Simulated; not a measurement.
# Bi2MoO6: properties at the relaxed cell, part 3 of 3

The task, for Bi2MoO6: see how the gap depends on the functional.

DFT PBE, scalar-relativistic, plane waves, PAW. Steps at another level of theory say so in their titles or inputs.

### Step 3. Level of theory: PBE with spin-orbit coupling

The input, input.yaml:

```yaml
crystal:
  lattice:
    - [5.6772827483, 0.0, 0.0]
    - [0.0, 16.5039008352, 0.0]
    - [0.0, 0.0, 5.7051355166]
  atoms:
    - { symbol: Bi, position: [0.5281200188, 0.4240011082, 0.9325356874] }
    - { symbol: Bi, position: [0.4718799812, 0.5759988918, 0.4325356874] }
    - { symbol: Bi, position: [0.9718799812, 0.4240011082, 0.4325356874] }
    - { symbol: Bi, position: [0.0281200188, 0.5759988918, 0.9325356874] }
    - { symbol: Bi, position: [0.4715934979, 0.0761008574, 0.9396807157] }
    - { symbol: Bi, position: [0.5284065021, 0.9238991426, 0.4396807157] }
    - { symbol: Bi, position: [0.0284065021, 0.0761008574, 0.4396807157] }
    - { symbol: Bi, position: [0.9715934979, 0.9238991426, 0.9396807157] }
    - { symbol: Mo, position: [0.0018951723, 0.2498880546, -0.024676347] }
    - { symbol: Mo, position: [0.9981048277, 0.7501119454, 0.475323653] }
    - { symbol: Mo, position: [0.4981048277, 0.2498880546, 0.475323653] }
    - { symbol: Mo, position: [0.5018951723, 0.7501119454, -0.024676347] }
    - { symbol: O, position: [0.7157037147, 0.2163151384, 0.2764112169] }
    - { symbol: O, position: [0.2842962853, 0.7836848616, 0.7764112169] }
    - { symbol: O, position: [0.7842962853, 0.2163151384, 0.7764112169] }
    - { symbol: O, position: [0.2157037147, 0.7836848616, 0.2764112169] }
    - { symbol: O, position: [0.2671755911, 0.2835886302, 0.2916011805] }
    - { symbol: O, position: [0.7328244089, 0.7164113698, 0.7916011805] }
    - { symbol: O, position: [0.2328244089, 0.2835886302, 0.7916011805] }
    - { symbol: O, position: [0.7671755911, 0.7164113698, 0.2916011805] }
    - { symbol: O, position: [0.2340056296, 0.4993554943, 0.2203864397] }
    - { symbol: O, position: [0.7659943704, 0.5006445057, 0.7203864397] }
    - { symbol: O, position: [0.2659943704, 0.4993554943, 0.7203864397] }
    - { symbol: O, position: [0.7340056296, 0.5006445057, 0.2203864397] }
    - { symbol: O, position: [0.6102057684, 0.3492800763, 0.5762682463] }
    - { symbol: O, position: [0.3897942316, 0.6507199237, 1.0762682463] }
    - { symbol: O, position: [0.8897942316, 0.3492800763, 1.0762682463] }
    - { symbol: O, position: [0.1102057684, 0.6507199237, 0.5762682463] }
    - { symbol: O, position: [0.1076881535, 0.1503099289, 0.0822277907] }
    - { symbol: O, position: [0.8923118465, 0.8496900711, 0.5822277907] }
    - { symbol: O, position: [0.3923118465, 0.1503099289, 0.5822277907] }
    - { symbol: O, position: [0.6076881535, 0.8496900711, 0.0822277907] }
    - { symbol: O, position: [0.2672716095, 0.9997935432, 0.2280650697] }
    - { symbol: O, position: [0.7327283905, 0.0002064568, 0.7280650697] }
    - { symbol: O, position: [0.2327283905, 0.9997935432, 0.7280650697] }
    - { symbol: O, position: [0.7672716095, 0.0002064568, 0.2280650697] }
basis:
  ecutwfc: 420
kpoints:
  mp_grid: { grid: [6, 2, 6] }
  band_path:
    path:
      - [[0.0, 0.0, 0.0], [0.5, 0.0, 0.0], [0.5, 0.5, 0.0], [0.0, 0.5, 0.0], [0.0, 0.0, 0.0], [0.0, 0.0, 0.5], [0.5, 0.0, 0.5], [0.5, 0.5, 0.5], [0.0, 0.5, 0.5], [0.0, 0.0, 0.5]]
      - [[0.5, 0.0, 0.0], [0.5, 0.0, 0.5]]
      - [[0.0, 0.5, 0.0], [0.0, 0.5, 0.5]]
      - [[0.5, 0.5, 0.0], [0.5, 0.5, 0.5]]
    npoints: 10
hamiltonian:
  xc: pbe
scf:
  occupations: { method: gaussian, width: 0.02 }
output:
  forces: true
  stress: true
  eigenvalues: true
  populations: true
  dos: { projected: true, de: 0.02 }
  bader: false
  write_density: true
  write_potential: true
  elf: true
  volumetric_format: npy
magnetization:
  noncollinear: true
  spin_orbit: true
```

The run is started by

```console
$ dft run input.yaml --threads 8 --pin off --max-ram 22528MiB --backend cpu --events-out ev --progress --plain --runs-dir out
```

The program printed:

```text
Warning: RAYON_NUM_THREADS=8 ignored (pool sized by the plan → 8); use --threads N
Engine: dft, x86_64-unknown-linux-gnu
Pseudopotentials: kind: paw_fr
Pseudopotential: Bi, paw_fr, valence charge 15, recommended cutoff 420 eV (normal), Bi.paw#standard-fr
Pseudopotential: Mo, paw_fr, valence charge 14, recommended cutoff 420 eV (normal), Mo.paw#standard-fr
Pseudopotential: O, paw_fr, valence charge 6, recommended cutoff 420 eV (normal), O.paw#standard-fr
Functional definition: PBE
  parameter kappa = 0.804
  parameter beta = 0.06672455060314922
  exchange = pbe_x(kappa = kappa, mu = beta*pi^2/3)
  correlation = pbe_c(beta = beta)
non-collinear run that drives no moment, with spin-orbit: no starting moment large enough to seed its density (crystal.atoms[].spin), no starting occupations that ask for one, no magnetisation constraint and no magnetic field, so the semilocal B_xc is pinned to zero
Crystal: 36 atoms, lattice volume = 534.556 Å³
Basis set: ecut = 420 eV, 10479 PW (Γ), exchange–correlation on 80×240×80 points (8 copies of the dense FFT grid, shifted against one another)
Bands: 392, of which v1, the nominal top of the filled ones, is band 320 counted from 1 (319 counted from 0)
Symmetry: 4 space group operations + 4 with time reversal
Magnetic group: BNS 29.100 (UNI 198), of the structure as read, at distance tolerance 8.1e-5 Å
k-points: 32 of 72 (time reversal used)
Projection manifold: j_resolved (fully-relativistic pseudo-atomic orbitals)
Non-local potential: Bi, projectors of the file, l = 0: 2, l = 1: 4, l = 2: 4, l = 3: 4
Non-local potential: Mo, projectors of the file, l = 0: 3, l = 1: 4, l = 2: 4, l = 3: 2
Non-local potential: O, projectors of the file, l = 0: 2, l = 1: 4, l = 2: 2
PAW form: soft (Blöchl's): semilocal exchange-correlation on the pseudo side does not see the compensation charge
PAW one-centre angular grid: Bi, 590 points (default); XC on 96 Gauss nodes
PAW one-centre angular grid: Mo, 590 points (default); XC on 64 Gauss nodes
PAW one-centre angular grid: O, 110 points (default); XC on 64 Gauss nodes
Initial density: superposition of atomic densities (chi_scale 0.1, normalization cell, long waves kept (reshape's long-wave potential 0.64 eV rms))
Initial wavefunctions: pseudopotential atomic-orbital guess
Functional: x = pbe(κ = 0.804, μ = 0.2195149727645171), c = pbe(β = 0.06672455060314922)
SCF iter   1: F=—  HF=-132965.774888 eV  |F-HF|=—  |Δ(HF+E_count)|=         —  Δρ=9.69e-2  dr2=7.73e1  dr2_m=0.00e0 (ungated)  ethr=3.10e-3  |M|=0.00e0 ∫|m|=0.00e0 μB  |m|>n=0.0e0 m-floor=0.0e0 τ_xc=0.0e0  β_m=0.30  ⟨swp⟩=5.1  Hψ=44824  notcnv=0  defer=1469
preconditioner: auto → Resta (q_TF=auto, 2.505 Å⁻¹)  ε∞=3.8  [insulator: Δε(μ)=2.110 eV  Ē_g=16.237 eV  σ=0.020 eV  W_gap=1.00  n_scr=152 (ndim 8)  ℏωp=27.3 eV  f_vac=0.007  D(μ)=0.00/eV (n_scr^D=0)  ε∞_Penn≈3.8]
spin=Noncollinear: Resta preconditioning applied to the charge; magnetization (m_x, m_y, m_z) channels mix plain (no charge-response kernel on spin).
SCF iter   2: F=—  HF=-132951.886696 eV  |F-HF|=—  |Δ(HF+E_count)|=    1.39e1  Δρ=4.26e-2  dr2=1.10e1  dr2_m=0.00e0 (ungated)  ethr=3.10e-3  |M|=0.00e0 ∫|m|=0.00e0 μB  |m|>n=0.0e0 m-floor=0.0e0 τ_xc=0.0e0  β_m=0.36  ⟨swp⟩=2.9  Hψ=23175  notcnv=0  defer=2088
SCF iter   3: F=—  HF=-132950.124204 eV  |F-HF|=—  |Δ(HF+E_count)|=    1.76e0  Δρ=2.44e-2  dr2=2.10e0  dr2_m=0.00e0 (ungated)  ethr=3.10e-3  |M|=0.00e0 ∫|m|=0.00e0 μB  |m|>n=0.0e0 m-floor=0.0e0 τ_xc=0.0e0  β_m=0.54  ⟨swp⟩=3.5  Hψ=26025  notcnv=0  defer=2080
[... 7 lines left out ...]
SCF iter  11: F=—  HF=-132949.971748 eV  |F-HF|=—  |Δ(HF+E_count)|=   4.44e-4  Δρ=2.38e-5  dr2=2.64e-6  dr2_m=0.00e0 (ungated)  ethr=9.37e-9  |M|=0.00e0 ∫|m|=0.00e0 μB  |m|>n=0.0e0 m-floor=0.0e0 τ_xc=0.0e0  β_m=0.79  ⟨swp⟩=2.0  Hψ=16368  notcnv=0  defer=2033
SCF iter  12: F=—  HF=-132949.971753 eV  |F-HF|=—  |Δ(HF+E_count)|=   5.53e-6  Δρ=9.58e-6  dr2=5.04e-7  dr2_m=0.00e0 (ungated)  ethr=8.25e-10  |M|=0.00e0 ∫|m|=0.00e0 μB  |m|>n=0.0e0 m-floor=0.0e0 τ_xc=0.0e0  β_m=0.83  ⟨swp⟩=2.0  Hψ=16737  notcnv=0  defer=2033
SCF iter  13: F=-132949.971754 eV  HF=-132949.971754 eV  |F-HF|=4.64e-8  |Δ(HF+E_count)|=   5.13e-7  Δρ=4.14e-6  dr2=9.75e-8  dr2_m=0.00e0 (ungated)  ethr=3.13e-11  |M|=0.00e0 ∫|m|=0.00e0 μB  |m|>n=0.0e0 m-floor=0.0e0 τ_xc=0.0e0  ⟨swp⟩=29.0  Hψ=107204  notcnv=0
SCF 1 converged in 13 iterations: F = -132949.971754 eV  dr2 = 9.75e-8
NSCF: frozen V_eff on 124 k-points
SCF converged after 13 iterations
Magnetization: |M| = 0.0000 μB,  M = (+0.0000, +0.0000, +0.0000) μB
Absolute magnetization: 0.0000 μB (∫|m|)
  site 0: m = (+0.0000, +0.0000, +0.0000) μB, |m| = 0.0000 μB  (R = 0.91 Å)
  site 1: m = (+0.0000, +0.0000, +0.0000) μB, |m| = 0.0000 μB  (R = 0.91 Å)
  site 2: m = (+0.0000, +0.0000, +0.0000) μB, |m| = 0.0000 μB  (R = 0.91 Å)
  site 3: m = (+0.0000, +0.0000, +0.0000) μB, |m| = 0.0000 μB  (R = 0.91 Å)
  site 4: m = (+0.0000, +0.0000, +0.0000) μB, |m| = 0.0000 μB  (R = 0.91 Å)
  site 5: m = (+0.0000, +0.0000, +0.0000) μB, |m| = 0.0000 μB  (R = 0.91 Å)
  site 6: m = (+0.0000, +0.0000, +0.0000) μB, |m| = 0.0000 μB  (R = 0.91 Å)
  site 7: m = (+0.0000, +0.0000, +0.0000) μB, |m| = 0.0000 μB  (R = 0.91 Å)
  site 8: m = (+0.0000, +0.0000, +0.0000) μB, |m| = 0.0000 μB  (R = 0.73 Å)
  site 9: m = (+0.0000, +0.0000, +0.0000) μB, |m| = 0.0000 μB  (R = 0.73 Å)
  site 10: m = (+0.0000, +0.0000, +0.0000) μB, |m| = 0.0000 μB  (R = 0.73 Å)
  site 11: m = (+0.0000, +0.0000, +0.0000) μB, |m| = 0.0000 μB  (R = 0.73 Å)
  site 12: m = (+0.0000, +0.0000, +0.0000) μB, |m| = 0.0000 μB  (R = 0.73 Å)
  site 13: m = (+0.0000, +0.0000, +0.0000) μB, |m| = 0.0000 μB  (R = 0.73 Å)
  site 14: m = (+0.0000, +0.0000, +0.0000) μB, |m| = 0.0000 μB  (R = 0.73 Å)
  site 15: m = (+0.0000, +0.0000, +0.0000) μB, |m| = 0.0000 μB  (R = 0.73 Å)
  site 16: m = (+0.0000, +0.0000, +0.0000) μB, |m| = 0.0000 μB  (R = 0.73 Å)
  site 17: m = (+0.0000, +0.0000, +0.0000) μB, |m| = 0.0000 μB  (R = 0.73 Å)
  site 18: m = (+0.0000, +0.0000, +0.0000) μB, |m| = 0.0000 μB  (R = 0.73 Å)
  site 19: m = (+0.0000, +0.0000, +0.0000) μB, |m| = 0.0000 μB  (R = 0.73 Å)
  site 20: m = (+0.0000, +0.0000, +0.0000) μB, |m| = 0.0000 μB  (R = 0.91 Å)
  site 21: m = (+0.0000, +0.0000, +0.0000) μB, |m| = 0.0000 μB  (R = 0.91 Å)
  site 22: m = (+0.0000, +0.0000, +0.0000) μB, |m| = 0.0000 μB  (R = 0.91 Å)
  site 23: m = (+0.0000, +0.0000, +0.0000) μB, |m| = 0.0000 μB  (R = 0.91 Å)
  site 24: m = (+0.0000, +0.0000, +0.0000) μB, |m| = 0.0000 μB  (R = 0.76 Å)
  site 25: m = (+0.0000, +0.0000, +0.0000) μB, |m| = 0.0000 μB  (R = 0.76 Å)
  site 26: m = (+0.0000, +0.0000, +0.0000) μB, |m| = 0.0000 μB  (R = 0.76 Å)
  site 27: m = (+0.0000, +0.0000, +0.0000) μB, |m| = 0.0000 μB  (R = 0.76 Å)
  site 28: m = (+0.0000, +0.0000, +0.0000) μB, |m| = 0.0000 μB  (R = 0.76 Å)
  site 29: m = (+0.0000, +0.0000, +0.0000) μB, |m| = 0.0000 μB  (R = 0.76 Å)
  site 30: m = (+0.0000, +0.0000, +0.0000) μB, |m| = 0.0000 μB  (R = 0.76 Å)
  site 31: m = (+0.0000, +0.0000, +0.0000) μB, |m| = 0.0000 μB  (R = 0.76 Å)
  site 32: m = (+0.0000, +0.0000, +0.0000) μB, |m| = 0.0000 μB  (R = 0.91 Å)
  site 33: m = (+0.0000, +0.0000, +0.0000) μB, |m| = 0.0000 μB  (R = 0.91 Å)
  site 34: m = (+0.0000, +0.0000, +0.0000) μB, |m| = 0.0000 μB  (R = 0.91 Å)
  site 35: m = (+0.0000, +0.0000, +0.0000) μB, |m| = 0.0000 μB  (R = 0.91 Å)
Free energy (F): -132949.971754 eV
Harris-Foulkes:  -132949.971754 eV  (|F-HF|=4.64e-8)
Internal energy: -132949.971754 eV  (E = F + TS)
E sigma→0 (E₀):  -132949.971754 eV
Fermi energy:    9.398160 eV
--- Per-component energies (eV) ---
  E_band       = -1749.450539
  E_kinetic    = 8345.002946
  E_local      = -25529.990550  (includes V_loc(G=0)·N_el)
  E_nonlocal   = 6229.471958
  E_hartree    = 8622.110133
  E_xc         = -3713.825784
  E_vxc        = -4322.362369  (∫ρ·V_xc dr)
  E_paw        = -102235.034926  (= ΣΔE_a)
  E_vpaw       = -3715.841755  (= ΣTr[D̂ρ^β])
  E_aug_tail   = 0.055192  (compensation charges beyond the density's cutoff)
  E_ewald      = -24667.760723
  E_smearing   = -0.000000  (= −TS)
  E_closure    = 0.000000  (closes the sum)
  Σ components = -132949.971754   (vs F -132949.971754, Δ=0.00e0)
--- Forces (eV/Å), atoms counted from 1 ---
  atom   1  Bi     0.02643538    -0.08852731    -0.03263115
  atom   2  Bi    -0.02643538     0.08852731    -0.03263115
  atom   3  Bi    -0.02643538    -0.08852731    -0.03263115
  atom   4  Bi     0.02643538     0.08852731    -0.03263115
  atom   5  Bi    -0.02538726     0.09079089    -0.03328745
  atom   6  Bi     0.02538726    -0.09079089    -0.03328745
  atom   7  Bi     0.02538726     0.09079089    -0.03328745
  atom   8  Bi    -0.02538726    -0.09079089    -0.03328745
  atom   9  Mo     0.00234797    -0.00012298    -0.03586855
  atom  10  Mo    -0.00234797     0.00012298    -0.03586855
  atom  11  Mo    -0.00234797    -0.00012298    -0.03586855
  atom  12  Mo     0.00234797     0.00012298    -0.03586855
  atom  13  O     -0.01590944     0.02996647     0.01794963
  atom  14  O      0.01590944    -0.02996647     0.01794963
  atom  15  O      0.01590944     0.02996647     0.01794963
  atom  16  O     -0.01590944    -0.02996647     0.01794963
  atom  17  O      0.02111122    -0.03082729     0.01188801
  atom  18  O     -0.02111122     0.03082729     0.01188801
  atom  19  O     -0.02111122    -0.03082729     0.01188801
  atom  20  O      0.02111122     0.03082729     0.01188801
  atom  21  O      0.02247246     0.02865691     0.03371684
  atom  22  O     -0.02247246    -0.02865691     0.03371684
  atom  23  O     -0.02247246     0.02865691     0.03371684
  atom  24  O      0.02247246    -0.02865691     0.03371684
  atom  25  O     -0.00699625     0.02963802     0.00347545
  atom  26  O      0.00699625    -0.02963802     0.00347545
  atom  27  O      0.00699625     0.02963802     0.00347545
  atom  28  O     -0.00699625    -0.02963802     0.00347545
  atom  29  O     -0.00584652    -0.03093602     0.00301142
  atom  30  O      0.00584652     0.03093602     0.00301142
  atom  31  O      0.00584652    -0.03093602     0.00301142
  atom  32  O     -0.00584652     0.03093602     0.00301142
  atom  33  O     -0.02420257     0.02739782     0.03173352
  atom  34  O      0.02420257    -0.02739782     0.03173352
  atom  35  O      0.02420257     0.02739782     0.03173352
  atom  36  O     -0.02420257    -0.02739782     0.03173352
  max |Σ_I F_I| component: 4.91e-5 eV/Å
--- Stress (GPa, compression-positive) ---
        0.244587      -0.000000      -0.000000
       -0.000000       0.397787       0.000000
       -0.000000       0.000000       0.257763
  P = ⅓ Tr σ = 0.3000 GPa (3.000 kbar)
--- Band table (eV; the first three rows and the last of 32) ---
[... 4 lines left out ...]
--- Löwdin populations: 36 sites ---
  site symbol       q [e]
     0     Bi     13.5738
     1     Bi     13.5738
     2     Bi     13.5738
     3     Bi     13.5738
     4     Bi     13.5742
     5     Bi     13.5742
     6     Bi     13.5742
     7     Bi     13.5742
     8     Mo     12.4007
     9     Mo     12.4007
    10     Mo     12.4007
    11     Mo     12.4007
    12      O      6.5758
    13      O      6.5758
    14      O      6.5758
    15      O      6.5758
    16      O      6.5794
    17      O      6.5794
    18      O      6.5794
    19      O      6.5794
    20      O      6.7816
    21      O      6.7816
    22      O      6.7816
    23      O      6.7816
    24      O      6.6803
    25      O      6.6803
    26      O      6.6803
    27      O      6.6803
    28      O      6.6827
    29      O      6.6827
    30      O      6.6827
    31      O      6.6827
    32      O      6.7805
    33      O      6.7805
    34      O      6.7805
    35      O      6.7805
  spilling = 0.004637 (of n_electrons = 320.000000)
```

Wall time 36 min (8 threads of Intel Xeon Platinum 8259CL at 2.50GHz (Skylake/Cascade Lake), shared host); peak memory 20 GiB.

Per atom:

```csv
atom,Löwdin electrons
Bi1,13.57
Bi2,13.57
Bi3,13.57
Bi4,13.57
Bi5,13.57
Bi6,13.57
Bi7,13.57
Bi8,13.57
Mo9,12.40
Mo10,12.40
Mo11,12.40
Mo12,12.40
O13,6.58
O14,6.58
O15,6.58
O16,6.58
O17,6.58
O18,6.58
O19,6.58
O20,6.58
O21,6.78
O22,6.78
O23,6.78
O24,6.78
O25,6.68
O26,6.68
O27,6.68
O28,6.68
O29,6.68
O30,6.68
O31,6.68
O32,6.68
O33,6.78
O34,6.78
O35,6.78
O36,6.78
```

The Löwdin counts miss 1.48 of the 320 electrons, which the atomic orbitals do not span, so they are no charges.

bands.tsv at the labelled points (eV, zero at the valence-band top; the bands nearest the gap):

```
point  band 317  band 318  band 319  band 320  band 321  band 322  band 323  band 324
    Γ     -0.24     -0.24      0.00      0.00      2.29      2.29      2.39      2.39
    X     -0.27     -0.27     -0.26     -0.26      2.44      2.44      2.57      2.57
    S     -0.27     -0.27     -0.26     -0.26      2.52      2.52      2.53      2.53
    Y     -0.10     -0.10     -0.09     -0.09      2.33      2.33      2.42      2.42
    Γ     -0.24     -0.24      0.00      0.00      2.29      2.29      2.39      2.39
    Z     -0.30     -0.30     -0.30     -0.30      2.36      2.36      2.36      2.36
    U     -0.27     -0.27     -0.24     -0.24      2.83      2.83      2.93      2.93
    R     -0.29     -0.29     -0.29     -0.29      2.88      2.88      2.89      2.89
    T     -0.32     -0.32     -0.32     -0.32      2.49      2.49      2.49      2.49
    Z     -0.30     -0.30     -0.30     -0.30      2.36      2.36      2.36      2.36
    X     -0.27     -0.27     -0.26     -0.26      2.44      2.44      2.57      2.57
    U     -0.27     -0.27     -0.24     -0.24      2.83      2.83      2.93      2.93
    Y     -0.10     -0.10     -0.09     -0.09      2.33      2.33      2.42      2.42
    T     -0.32     -0.32     -0.32     -0.32      2.49      2.49      2.49      2.49
    S     -0.27     -0.27     -0.26     -0.26      2.52      2.52      2.53      2.53
    R     -0.29     -0.29     -0.29     -0.29      2.88      2.88      2.89      2.89
```

Highest filled and lowest empty level along the path:

```
distance (1/Å)  highest filled (eV)  lowest empty (eV)
          0.00                 0.00               2.29
          0.22                -0.06               2.27
          0.44                -0.19               2.38
          0.59                -0.26               2.45
          0.67                -0.26               2.48
          0.74                -0.26               2.52
          0.97                -0.18               2.40
          1.19                -0.10               2.31
          1.34                -0.06               2.31
          1.41                -0.01               2.28
          1.49                 0.00               2.29
          1.71                -0.07               2.34
          1.93                -0.23               2.35
          2.15                -0.29               2.38
          2.37                -0.27               2.62
          2.59                -0.24               2.83
          2.67                -0.25               2.84
          2.74                -0.28               2.87
          2.89                -0.29               2.83
          3.11                -0.30               2.62
          3.34                -0.32               2.49
          3.41                -0.31               2.39
          3.49                -0.31               2.36
          3.58                -0.26               2.43
          3.80                -0.23               2.60
          4.02                -0.23               2.80
          4.19                -0.10               2.35
          4.41                -0.19               2.38
          4.63                -0.32               2.49
          4.79                -0.26               2.57
          5.01                -0.26               2.78
```

Counts of states by energy window (eV from the valence-band top), total and by projection:

```csv
from,to,total,Bi 6p,Mo 4d,O 2p
-8,-7,2.10,0.03,0.04,0.31
-7,-6,0.00,0.00,0.00,0.00
-6,-5,8.24,0.77,2.23,4.89
-5,-4,25.09,2.69,5.49,15.91
-4,-3,24.85,2.65,3.94,17.18
-3,-2,26.30,2.75,1.31,20.96
-2,-1,34.35,1.05,0.57,31.55
-1,0,25.18,0.85,0.22,21.85
0,1,0.00,0.00,0.00,0.00
1,2,0.00,0.00,0.00,0.00
2,3,10.01,2.40,4.05,2.80
3,4,20.21,5.31,7.06,6.22
4,5,10.53,3.83,2.49,3.24
5,6,17.59,8.05,3.25,3.97
```

The solved bands begin to run out at 6.5 eV, so nothing above is shown.

Below -8 eV lie 174 or so more states.

Density in a lattice plane of the grid's cell (edges 16.50 and 5.71 Å, at 0.002 of the third edge), which holds Bi and Mo.

Values in e/Å³, 6 rows by 12 columns:
```
0.17 0.02 0.09 1.49 0.09 0.02 0.18 3.77 0.09 0.04 0.09 3.34
0.12 0.21 0.04 0.07 0.04 0.17 0.12 0.13 0.61 0.32 0.64 0.12
0.16 5.74 0.09 0.01 0.09 5.30 0.17 0.07 0.90 6.44 0.80 0.06
0.17 3.43 0.09 0.04 0.09 3.72 0.18 0.02 0.09 1.54 0.09 0.02
0.12 0.13 0.69 0.32 0.56 0.13 0.12 0.17 0.04 0.07 0.05 0.20
0.16 0.07 0.85 6.45 0.83 0.06 0.17 5.43 0.09 0.01 0.09 5.73
```
Columns run along the first of these edges and rows up along the second, over one cell in 12 and 6 even steps from the bottom left corner. Atoms in the plane (fractional): Bi at (0.58, 0.93), Bi at (0.08, 0.44), Mo at (0.25, 0.98), Mo at (0.75, 0.48).

ELF in the same plane.

Ten even steps from '0' (0.00) to '9' (0.77):
```
100002520000154510001544
014301000341001781128810
241640004725202987578920
144510001545100002520000
001892118710014300010341
202997478920251740004614
```
Columns run along the first of these edges and rows up along the second, over one cell in 24 and 6 even steps from the bottom left corner. Atoms in the plane (fractional): Bi at (0.58, 0.93), Bi at (0.08, 0.44), Mo at (0.25, 0.98), Mo at (0.75, 0.48).

Both are smooth fields of the valence electrons: close to the nuclei they are not physical.

The highest ELF values outside the cores: 0.86 in the shell around O, 0.6 Å from O; 0.85 beside O, off the lines to its neighbours, 0.6 Å from O; 0.57 beside Bi, off the lines to its neighbours, 1.3 Å from Bi.

### Step 4. Comparison of the levels of theory

| level | gap (eV) | pressure (GPa) | CPU time | against the first |
| --- | --- | --- | --- | --- |
| PBE | 2.36 | 0.0 | 60 min | × 1 |
| r2SCAN | 2.63 | -4.6 | 1.5 h | × 1.5 |
| PBE with spin-orbit coupling | 2.27 | 0.3 | 4.7 h | × 4.7 |

All at the geometry relaxed with the first. The spin-orbit run may use another mesh or path, so its gap and time are not quite like for like.

### Step 5. Results

This closing draws on all 3 parts.

```
                          quantity                          value
                      gap (r2SCAN)    2.63 eV, direct on the path
gap (PBE with spin-orbit coupling)  2.26 eV, indirect on the path
```

In words: The gap runs from 2.27 eV with PBE with spin-orbit coupling to 2.63 eV with r2SCAN. Spin-orbit coupling moves it by -0.10 eV. At this fixed cell r2SCAN gives -4.6 GPa, so it would relax to a smaller volume. PBE with spin-orbit coupling cost 4.7 times the CPU time of PBE on a shared host. Only the runs so marked include spin-orbit coupling; the others lack it, which matters for elements this heavy.
